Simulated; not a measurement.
# AlGaH (quartet): one geometry, many settings at scale of all distances = 1.778

What do other methods and options give for AlGaH (quartet) at this geometry, and how long do they take?

The runs use an electronic-structure code, Gaussian basis; the settings change from run to run.

12 further runs of the same task are left out: 8 that didn't finish, 4 set aside as unsound or not needed.

## 1. What is computed

The geometry derives from a PBE0/def2-TZVP stationary point (not a proven minimum). All distances are scaled together. No spin-orbit coupling is included. The filled d shell of Ga may be among the frozen orbitals whatever the setting's name suggests; the logs give the count.

3 atoms, charge 0, spin multiplicity 4.

Atoms are counted from 1 here; the program's logs count them from 0.

No contacts short enough for the rule that draws bonds.

## 2. CCSDT on UHF/6-31G

Input file in.yaml:

```yaml
crystal:
  periodic: [false, false, false]
  atoms:
    - {symbol: Al, position_ang: [0.000000, 0.000000, 0.451434]}
    - {symbol: Ga, position_ang: [0.000000, 0.000000, -3.715487]}
    - {symbol: H, position_ang: [0.000000, 0.000000, 3.264052]}
basis:
  gaussian: {orbitals: 6-31G}
magnetization: {spin_polarized: true, initial_magnetization: 3}
correlation: {method: ccsdt, electrons: outside_noble_gas, diis_vectors: 2}
accuracy: high
```

Launch:

```
$ dft run in.yaml --threads 1 --pin off --events-out ev --progress --plain --max-ram 2393MiB
```

The program printed, cut to the lines that bear on the results:

```text
Functional definition: HF
  name "HF"
  cite "Fock, Z. Phys. 61, 126 (1930) doi:10.1007/BF01340294"
  parent pbe
[...]
707 factors; integrals over basis functions are off by at most 6.7e-9 eV
[...]
mean field -58919.49485370 eV, -2165.2514988056 hartree, gradient 5.4e-8 eV, S^2 3.754940; 26 other end points of the search recorded, 0 dependent functions left out
determinant -58919.49485370 eV, -2165.2514988056 hartree, with singles and doubles -58921.18994089 eV, -2165.3137921107 hartree
determinant -58919.41978520 eV, -2165.2487400891 hartree, with singles and doubles -58921.06433374 eV, -2165.3091761331 hartree
determinant -58919.33315070 eV, -2165.2455563297 hartree, with singles and doubles -58920.95754780 eV, -2165.3052518221 hartree
determinant -58919.03343917 eV, -2165.2345421341 hartree, with singles and doubles -58920.83383212 eV, -2165.3007053550 hartree
determinant -58918.44436691 eV, -2165.2128941282 hartree, with singles and doubles -58920.92339720 eV, -2165.3039968107 hartree
determinant -58918.32652224 eV, -2165.2085634164 hartree, with singles and doubles -58919.97427845 eV, -2165.2691173400 hartree
determinant -58918.11493497 eV, -2165.2007877275 hartree, with singles and doubles -58920.39632276 eV, -2165.2846271823 hartree
determinant -58917.77560481 eV, -2165.1883175739 hartree, with singles and doubles -58920.24925149 eV, -2165.2792224127 hartree
[...]
determinant -58919.41978520 eV, -2165.2487400891 hartree, with singles and doubles -58921.06277601 eV, -2165.3091188874 hartree
determinant -58919.33315070 eV, -2165.2455563297 hartree, with singles and doubles -58920.95656607 eV, -2165.3052157443 hartree
determinant -58919.03343917 eV, -2165.2345421341 hartree, with singles and doubles -58920.82879278 eV, -2165.3005201626 hartree
determinant -58918.44436691 eV, -2165.2128941282 hartree, with singles and doubles -58920.91849589 eV, -2165.3038166911 hartree
determinant -58919.49485370 eV, -2165.2514988056 hartree, with singles and doubles -58921.19198623 eV, -2165.3138672755 hartree
determinant -58919.41978520 eV, -2165.2487400891 hartree, with singles and doubles -58921.07155948 eV, -2165.3094416741 hartree
determinant -58919.33315070 eV, -2165.2455563297 hartree, with singles and doubles -58920.96106015 eV, -2165.3053808985 hartree
determinant -58919.03343917 eV, -2165.2345421341 hartree, with singles and doubles -58920.97063408 eV, -2165.3057327342 hartree
determinant -58918.44436691 eV, -2165.2128941282 hartree, with singles and doubles -58920.94370022 eV, -2165.3047429332 hartree
19 core orbitals not correlated: weight in the atoms' cores, before any rotation towards them, 1.000 or more for the frozen orbitals, at most 0.000 for the correlated occupied ones
reference -58919.49485370 eV, -2165.2514988056 hartree; 5, 2 occupied and 20, 23 virtual orbitals, 707 factors
second order -1.01298823 eV of doubles, -0.00000000 eV of singles
cycle   1  -1.39529355 eV  change   -3.8e-1 eV  update   7.9e-2
[...]
cycle 116  -1.73856661 eV  change  -5.7e-10 eV  update  8.0e-10
Total energy: -58921.23342032 eV, -2165.3153899501 hartree
```

Wall time 22 s (1 thread of Arm Neoverse V2, shared host).

From the report: ⟨S²⟩ of the determinant 3.755 (pure quartet: 3.75); correlation -1.7386 eV; T1 0.055; largest double amplitude 0.24.

## 3. CISD/def2-SVPD

Input file in.yaml:

```yaml
crystal:
  periodic: [false, false, false]
  atoms:
    - {symbol: Al, position_ang: [0.000000, 0.000000, 0.451434]}
    - {symbol: Ga, position_ang: [0.000000, 0.000000, -3.715487]}
    - {symbol: H, position_ang: [0.000000, 0.000000, 3.264052]}
basis:
  gaussian: {orbitals: def2-SVPD}
magnetization: {spin_polarized: false, initial_magnetization: 3}
correlation: {active_space: {ras: {orbitals: [2, 3, 46], electrons: 7, max_holes: 2, max_particles: 2}, fixed_orbitals: true}}
```

The command is unchanged.

The program printed, cut to the lines that bear on the results:

```text
Functional definition: HF
  name "HF"
  cite "Fock, Z. Phys. 61, 126 (1930) doi:10.1007/BF01340294"
  parent pbe
[...]
652 factors; integrals over basis functions are off by at most 5.0e-4 eV
[...]
mean field -58919.77117971 eV, -2165.2616535991 hartree, gradient 8.1e-7 eV, S^2 3.750000; 18 other end points of the search recorded, 0 dependent functions left out
reference -58919.77117971 eV, -2165.2616535991 hartree; 24, 21 occupied and 46, 49 virtual orbitals, 652 factors
state -58922.40903698 eV, -2165.3585930657 hartree
Total energy: -58922.40903698 eV, -2165.3585930657 hartree
```

Run time: 10 s. Hardware: 1 thread of Arm Neoverse V2, shared host.

From the report: 32,924 determinants.

## 4. BCCD on UHF/def2-SVP

Input file in.yaml:

```yaml
crystal:
  periodic: [false, false, false]
  atoms:
    - {symbol: Al, position_ang: [0.000000, 0.000000, 0.451434]}
    - {symbol: Ga, position_ang: [0.000000, 0.000000, -3.715487]}
    - {symbol: H, position_ang: [0.000000, 0.000000, 3.264052]}
basis:
  gaussian: {orbitals: def2-SVP}
magnetization: {spin_polarized: true, initial_magnetization: 3}
correlation: {method: bccd, electrons: valence}
output: {forces: true}
```

The command is unchanged.

The program printed, cut to the lines that bear on the results:

```text
Functional definition: HF
  name "HF"
  cite "Fock, Z. Phys. 61, 126 (1930) doi:10.1007/BF01340294"
  parent pbe
[...]
528 factors; integrals over basis functions are off by at most 5.2e-4 eV
[...]
mean field -58919.89531387 eV, -2165.2662154452 hartree, gradient 8.6e-6 eV, S^2 3.774040; 39 other end points of the search recorded, 0 dependent functions left out
determinant -58919.89531387 eV, -2165.2662154452 hartree, with singles and doubles -58925.90376188 eV, -2165.4870218369 hartree
determinant -58919.81443167 eV, -2165.2632430794 hartree, with singles and doubles -58925.80250684 eV, -2165.4833007828 hartree
determinant -58919.73730866 eV, -2165.2604088610 hartree, with singles and doubles -58925.72580622 eV, -2165.4804820870 hartree
determinant -58919.46670085 eV, -2165.2504642073 hartree, with singles and doubles -58925.54664946 eV, -2165.4738981977 hartree
[...]
determinant -58918.66455635 eV, -2165.2209859406 hartree, with singles and doubles -58925.45227095 eV, -2165.4704298515 hartree
14 core orbitals not correlated: weight in the atoms' cores, before any rotation towards them, 1.000 or more for the frozen orbitals, at most 0.000 for the correlated occupied ones
reference -58919.89531387 eV, -2165.2662154452 hartree; 10, 7 occupied and 31, 34 virtual orbitals, 528 factors
second order -5.57874484 eV of doubles, -0.00000000 eV of singles
cycle   1  -5.98341983 eV  change    2.5e-2 eV  update   8.3e-3
[...]
cycle  19  -5.97339579 eV  change   -3.0e-9 eV  update   3.9e-8
[...]
Total energy: -58925.86870966 eV, -2165.4857336917 hartree
Atom 0 at     0.000000     0.000000     0.451434 Å, force     0.000000    -0.000000    -0.166441 eV/Å
Atom 1 at     0.000000     0.000000    -3.715487 Å, force    -0.000000     0.000000     0.187654 eV/Å
Atom 2 at     0.000000     0.000000     3.264052 Å, force     0.000000     0.000000    -0.021213 eV/Å
Dipole moment:    -0.000000    -0.000000    -0.211702 e Å
```

Wall time 42 s (1 thread of Arm Neoverse V2, shared host).

From the report: ⟨S²⟩ of the determinant 3.774 (pure quartet: 3.75); correlation -5.9734 eV; largest double amplitude 0.09.

## 5. CCSDT(Q) on UHF/6-31G*

in.yaml, as its differences from that of step 4:

```diff
@@ -7,5 +7,4 @@
 basis:
-  gaussian: {orbitals: def2-SVP}
+  gaussian: {orbitals: "6-31G*"}
 magnetization: {spin_polarized: true, initial_magnetization: 3}
-correlation: {method: bccd, electrons: valence}
-output: {forces: true}
+correlation: {method: ccsdt_q, electrons: outside_noble_gas}
```

The command is unchanged.

The program printed, cut to the lines that bear on the results:

```text
Functional definition: HF
  name "HF"
  cite "Fock, Z. Phys. 61, 126 (1930) doi:10.1007/BF01340294"
  parent pbe
[...]
854 factors; integrals over basis functions are off by at most 2.2e-7 eV
[...]
mean field -58920.91403733 eV, -2165.3036528421 hartree, gradient 1.3e-6 eV, S^2 3.771060; 26 other end points of the search recorded, 0 dependent functions left out
determinant -58920.91403733 eV, -2165.3036528421 hartree, with singles and doubles -58923.33840577 eV, -2165.3927467387 hartree
determinant -58920.84142031 eV, -2165.3009842157 hartree, with singles and doubles -58923.24049640 eV, -2165.3891486357 hartree
determinant -58920.76245915 eV, -2165.2980824464 hartree, with singles and doubles -58923.15962079 eV, -2165.3861765121 hartree
determinant -58920.44277534 eV, -2165.2863342833 hartree, with singles and doubles -58922.95376575 eV, -2165.3786114789 hartree
[...]
determinant -58920.76245915 eV, -2165.2980824464 hartree, with singles and doubles -58923.16222959 eV, -2165.3862723837 hartree
determinant -58920.44277534 eV, -2165.2863342833 hartree, with singles and doubles -58922.97188113 eV, -2165.3792772066 hartree
determinant -58919.75826324 eV, -2165.2611789275 hartree, with singles and doubles -58922.92516410 eV, -2165.3775603875 hartree
19 core orbitals not correlated: weight in the atoms' cores, before any rotation towards them, 1.000 or more for the frozen orbitals, at most 0.000 for the correlated occupied ones
reference -58920.91403733 eV, -2165.3036528421 hartree; 5, 2 occupied and 32, 35 virtual orbitals, 854 factors
second order -1.63709180 eV of doubles, -0.00000000 eV of singles
cycle   1  -2.12318511 eV  change   -4.9e-1 eV  update   8.2e-2
[...]
cycle  27  -2.50657929 eV  change    3.2e-7 eV  update   3.7e-7
perturbative correction -0.00437446 eV, -0.0001607584 hartree
Total energy: -58923.42499108 eV, -2165.3959286903 hartree
```

Run time: 38 s. Hardware: 1 thread of Arm Neoverse V2, shared host.

From the report: ⟨S²⟩ of the determinant 3.771 (pure quartet: 3.75); correlation -2.5110 eV; T1 0.045; largest double amplitude 0.21.

## 6. CCSD on UHF/6-31G*

in.yaml, as its differences from that of step 5:

```diff
@@ -9,2 +9,3 @@
 magnetization: {spin_polarized: true, initial_magnetization: 3}
-correlation: {method: ccsdt_q, electrons: outside_noble_gas}
+correlation: {method: ccsd, electrons: valence}
+output: {forces: true}
```

Launched as before.

The program printed, cut to the lines that bear on the results:

```text
Functional definition: HF
  name "HF"
  cite "Fock, Z. Phys. 61, 126 (1930) doi:10.1007/BF01340294"
  parent pbe
[...]
509 factors; integrals over basis functions are off by at most 3.8e-4 eV
[...]
mean field -58920.91394883 eV, -2165.3036495894 hartree, gradient 7.7e-6 eV, S^2 3.771062; 30 other end points of the search recorded, 0 dependent functions left out
determinant -58920.91394883 eV, -2165.3036495894 hartree, with singles and doubles -58927.94491064 eV, -2165.5620326704 hartree
determinant -58920.84130741 eV, -2165.3009800665 hartree, with singles and doubles -58927.84758441 eV, -2165.5584559974 hartree
determinant -58920.76234129 eV, -2165.2980781152 hartree, with singles and doubles -58927.76816794 eV, -2165.5555374961 hartree
determinant -58920.44271118 eV, -2165.2863319252 hartree, with singles and doubles -58927.55477900 eV, -2165.5476955972 hartree
[...]
determinant -58919.75808929 eV, -2165.2611725348 hartree, with singles and doubles -58927.51822544 eV, -2165.5463522783 hartree
14 core orbitals not correlated: weight in the atoms' cores, before any rotation towards them, 1.000 or more for the frozen orbitals, at most 0.000 for the correlated occupied ones
reference -58920.91394883 eV, -2165.3036495894 hartree; 10, 7 occupied and 32, 35 virtual orbitals, 509 factors
second order -6.79332775 eV of doubles, -0.00000000 eV of singles
cycle   1  -7.02934168 eV  change    1.4e-6 eV  update   4.7e-6
[...]
cycle  10  -7.02934157 eV  change    7.0e-9 eV  update   3.1e-8
[...]
Total energy: -58927.94329040 eV, -2165.5619731275 hartree
Atom 0 at     0.000000     0.000000     0.451434 Å, force    -0.000000     0.000000    -0.218518 eV/Å
Atom 1 at     0.000000     0.000000    -3.715487 Å, force     0.000000    -0.000000     0.187124 eV/Å
Atom 2 at     0.000000     0.000000     3.264052 Å, force     0.000000    -0.000000     0.031393 eV/Å
Dipole moment:     0.000000    -0.000000    -0.150185 e Å
```

It took 37 s on 1 thread of Arm Neoverse V2, shared host.

From the report: ⟨S²⟩ of the determinant 3.771 (pure quartet: 3.75); correlation -7.0293 eV; T1 0.017; largest double amplitude 0.08.

## 7. The runs in one table

Where basis and cores are those of an earlier FCI/6-31G run (-58921.2349 eV), and the state is the same kind, the miss against it is given.

```
                 level         correlated  functions  energy (eV)  from FCI (meV)  time
    CCSDT on UHF/6-31G  outside noble gas         44  -58921.2334             1.4  22 s
        CISD/def2-SVPD  outside noble gas         70  -58922.4090                  10 s
  BCCD on UHF/def2-SVP            valence         55  -58925.8687                  42 s
CCSDT(Q) on UHF/6-31G*  outside noble gas         56  -58923.4250                  38 s
    CCSD on UHF/6-31G*            valence         56  -58927.9433                  37 s
```

## 8. Outcome

| quantity | value |
| --- | --- |
| runs | 5 |
| quickest | CISD/def2-SVPD, 10 s |
| slowest | BCCD on UHF/def2-SVP, 42 s |

**Reading.** Total energies in different bases, with other cores or another treatment of relativity can't be set against each other. BCCD on UHF/def2-SVP took 4 times as long as CISD/def2-SVPD; the jobs differ in more than the method.
